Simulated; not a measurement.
Program: an electronic-structure code.

input.yaml

```yaml
crystal:
  lattice:
    - [-3.095, -5.360697, 0.0]
    - [4.6425, -2.680349, 0.0]
    - [0.0, 0.0, 15.17]
  atoms:
    - { symbol: Si, position: [0.75189197, 0.50578572, 0.12682439] }
    - { symbol: Si, position: [0.73113249, 0.50937262, 0.62627617] }
    - { symbol: Si, position: [0.49969132, 0.3320101, 0.29054525] }
    - { symbol: Si, position: [0.5009719, 0.68677551, 0.79587239] }
    - { symbol: Si, position: [0.50183824, 0.35134769, 0.96558363] }
    - { symbol: Si, position: [0.50084764, 0.65755264, 0.45771241] }
    - { symbol: C, position: [0.75295286, 0.51518842, 0.00368598] }
    - { symbol: C, position: [0.7511649, 0.48632254, 0.49942405] }
    - { symbol: C, position: [0.50081073, 0.33816295, 0.16709395] }
    - { symbol: C, position: [0.49601564, 0.6894116, 0.67056061] }
    - { symbol: C, position: [0.50286996, 0.3621496, 0.84491273] }
    - { symbol: C, position: [0.50097717, 0.66382786, 0.33333244] }
    - { symbol: Si, position: [0.50124778, 0.00485534, 0.1261271] }
    - { symbol: Si, position: [0.51020284, 0.00470067, 0.62567898] }
    - { symbol: Si, position: [0.25153456, 0.83086661, 0.29121612] }
    - { symbol: Si, position: [0.2629173, 0.1936484, 0.80146533] }
    - { symbol: Si, position: [0.25149451, 0.84723407, 0.96054933] }
    - { symbol: Si, position: [0.2519087, 0.15581739, 0.4563486] }
    - { symbol: C, position: [0.50175209, 0.0128816, 0.00197118] }
    - { symbol: C, position: [0.49883999, -0.00750657, 0.49963822] }
    - { symbol: C, position: [0.25138955, 0.83805707, 0.16768622] }
    - { symbol: C, position: [0.3014401, 0.20578296, 0.67885368] }
    - { symbol: C, position: [0.25267176, 0.85522563, 0.8357465] }
    - { symbol: C, position: [0.25155482, 0.16418595, 0.33195788] }
    - { symbol: Si, position: [0.2505025, 0.5062475, 0.12684049] }
    - { symbol: Si, position: [0.26538723, 0.51152868, 0.62549546] }
    - { symbol: Si, position: [0.00108459, 0.32488062, 0.28874069] }
    - { symbol: Si, position: [0.00230447, 0.69191715, 0.79411577] }
    - { symbol: Si, position: [0.0022513, 0.3505911, 0.96251087] }
    - { symbol: Si, position: [0.00356131, 0.64037388, 0.44909956] }
    - { symbol: C, position: [0.2508915, 0.51578321, 0.00370139] }
    - { symbol: C, position: [0.25180235, 0.4878022, 0.49978808] }
    - { symbol: C, position: [0.00121026, 0.33404127, 0.16604929] }
    - { symbol: C, position: [0.00260014, 0.62947815, 0.66886799] }
    - { symbol: C, position: [0.00374841, 0.3603854, 0.83877332] }
    - { symbol: C, position: [0.00128305, 0.65402162, 0.32743598] }
    - { symbol: Si, position: [0.0012845, 0.0037925, 0.1252502] }
    - { symbol: Si, position: [-0.078552, -0.11066938, 0.5909466], spin: 0.07 }
    - { symbol: Si, position: [0.75049431, 0.82966193, 0.2909042] }
    - { symbol: Si, position: [0.74519853, 0.19376672, 0.80270314] }
    - { symbol: Si, position: [0.75185602, 0.84647851, 0.96058303] }
    - { symbol: Si, position: [0.74654946, 0.15563269, 0.45355513] }
    - { symbol: C, position: [0.00160802, 0.01314175, 0.00095383] }
    - { symbol: C, position: [0.00068077, -0.02697242, 0.48059938] }
    - { symbol: C, position: [0.75107153, 0.83752752, 0.16749209] }
    - { symbol: C, position: [0.70617445, 0.20942301, 0.68218754], spin: 0.1 }
    - { symbol: C, position: [0.75112199, 0.85397873, 0.8357165] }
    - { symbol: C, position: [0.74862858, 0.16417552, 0.33041786] }
    - { symbol: P, position: [0.01222283, 0.16783917, 0.67243262] }
magnetization:
  spin_polarized: true
basis:
  ecutwfc: 420.0
kpoints:
  mp_grid: { grid: [2, 2, 1] }
hamiltonian:
  xc: pbe
  pseudopotentials: { kind: paw, paw: { folder: soft_1 } }
scf:
  occupations: { method: gaussian, width: 0.05 }
  lower_state_search: "off"
  max_iter: 66
neb:
  images: 5
  f_tol: 0.05
  initial_path: linear
  max_iterations: 8
  final_atoms:
    - { symbol: Si, position_ang: [0.74056721, 0.50704982, 0.12803526] }
    - { symbol: Si, position_ang: [0.76186239, 0.51709144, 0.62181454] }
    - { symbol: Si, position_ang: [0.50283808, 0.34054843, 0.29199572] }
    - { symbol: Si, position_ang: [0.51647012, 0.68631055, 0.79078266] }
    - { symbol: Si, position_ang: [0.48439104, 0.33216884, 0.95768568] }
    - { symbol: Si, position_ang: [0.51182431, 0.68073064, 0.4529574] }
    - { symbol: C, position_ang: [0.72765556, 0.50495865, 0.00495171] }
    - { symbol: C, position_ang: [0.75937436, 0.51415693, 0.49674815] }
    - { symbol: C, position_ang: [0.49600803, 0.33577921, 0.16873943] }
    - { symbol: C, position_ang: [0.51333965, 0.68843899, 0.6639904] }
    - { symbol: C, position_ang: [0.50434818, 0.3502075, 0.82946182] }
    - { symbol: C, position_ang: [0.50503928, 0.67576017, 0.33000565] }
    - { symbol: Si, position_ang: [0.49788972, 0.00557146, 0.12532605] }
    - { symbol: Si, position_ang: [0.52764368, 0.01324005, 0.61629706] }
    - { symbol: Si, position_ang: [0.25338613, 0.84255585, 0.29097533] }
    - { symbol: Si, position_ang: [0.09250014, 0.05123425, 0.82069536] }
    - { symbol: Si, position_ang: [0.2461665, 0.81975447, 0.9657088] }
    - { symbol: Si, position_ang: [0.26056764, 0.18083572, 0.4565935] }
    - { symbol: C, position_ang: [0.49374329, 0.00062323, -0.00052236] }
    - { symbol: C, position_ang: [0.51596185, 0.011116, 0.49331146] }
    - { symbol: C, position_ang: [0.2490534, 0.83750199, 0.16672919] }
    - { symbol: C, position_ang: [0.28625768, 0.19185677, 0.64496446] }
    - { symbol: C, position_ang: [0.25532431, 0.78393756, 0.84386518] }
    - { symbol: C, position_ang: [0.25310235, 0.17564019, 0.33231703] }
    - { symbol: Si, position_ang: [0.24634367, 0.50032495, 0.12803015] }
    - { symbol: Si, position_ang: [0.26560122, 0.53012318, 0.61387688] }
    - { symbol: Si, position_ang: [0.00237086, 0.34277183, 0.29146374] }
    - { symbol: Si, position_ang: [0.02899125, 0.61162156, 0.78652255] }
    - { symbol: Si, position_ang: [-0.02349883, 0.33584793, 0.96978187] }
    - { symbol: Si, position_ang: [0.00776209, 0.68448788, 0.45513626] }
    - { symbol: C, position_ang: [0.23710917, 0.4900943, 0.0046237] }
    - { symbol: C, position_ang: [0.26045921, 0.52211954, 0.491539] }
    - { symbol: C, position_ang: [-0.00546103, 0.33817574, 0.16737224] }
    - { symbol: C, position_ang: [0.0126374, 0.67863986, 0.66230626] }
    - { symbol: C, position_ang: [-0.05676754, 0.33435554, 0.8520333] }
    - { symbol: C, position_ang: [0.00266011, 0.67815307, 0.33107837] }
    - { symbol: Si, position_ang: [-0.00307187, 0.00216678, 0.12711936] }
    - { symbol: Si, position_ang: [0.01695889, 0.01731087, 0.62564677] }
    - { symbol: Si, position_ang: [0.75295533, 0.84419983, 0.2908023] }
    - { symbol: Si, position_ang: [0.73212988, 0.16840523, 0.78982777] }
    - { symbol: Si, position_ang: [0.74342573, 0.83252873, 0.95918663] }
    - { symbol: Si, position_ang: [0.76304949, 0.1806533, 0.45570881] }
    - { symbol: C, position_ang: [-0.00662719, -0.00507155, 0.00271752] }
    - { symbol: C, position_ang: [0.01136738, 0.01568807, 0.49887973] }
    - { symbol: C, position_ang: [0.74709528, 0.84050153, 0.16747264] }
    - { symbol: C, position_ang: [0.76581779, 0.18537884, 0.66514965] }
    - { symbol: C, position_ang: [0.76486316, 0.84049654, 0.833767] }
    - { symbol: C, position_ang: [0.75492488, 0.17695246, 0.33215323] }
    - { symbol: P, position_ang: [0.28354145, 0.2990167, 0.75524119] }
  order_check: true
```

Launched with:

```bash
$ dft run input.yaml --threads 4 --pin off --max-ram 10240MiB --backend cpu --events-out ev --progress --plain --runs-dir out
```

Q: What happens when this is run?

A: The input was rejected before any iteration.

```
Error: 49 input errors — fix all and re-run
  1. invalid value for `neb.final_atoms`: atom 0 takes position alone, and under basis.gaussian position_ang alone
  2. invalid value for `neb.final_atoms`: atom 1 takes position alone, and under basis.gaussian position_ang alone
  3. invalid value for `neb.final_atoms`: atom 2 takes position alone, and under basis.gaussian position_ang alone
  4. invalid value for `neb.final_atoms`: atom 3 takes position alone, and under basis.gaussian position_ang alone
  5. invalid value for `neb.final_atoms`: atom 4 takes position alone, and under basis.gaussian position_ang alone
  6. invalid value for `neb.final_atoms`: atom 5 takes position alone, and under basis.gaussian position_ang alone
  7. invalid value for `neb.final_atoms`: atom 6 takes position alone, and under basis.gaussian position_ang alone
[...]
 47. invalid value for `neb.final_atoms`: atom 46 takes position alone, and under basis.gaussian position_ang alone
 48. invalid value for `neb.final_atoms`: atom 47 takes position alone, and under basis.gaussian position_ang alone
 49. invalid value for `neb.final_atoms`: atom 48 takes position alone, and under basis.gaussian position_ang alone
```

Run time: the PBE path search behind this (49 atoms in its input) lasted 0.03 s of wall time on 4 threads of Arm Neoverse V1. The host was shared, and the program was a development build.
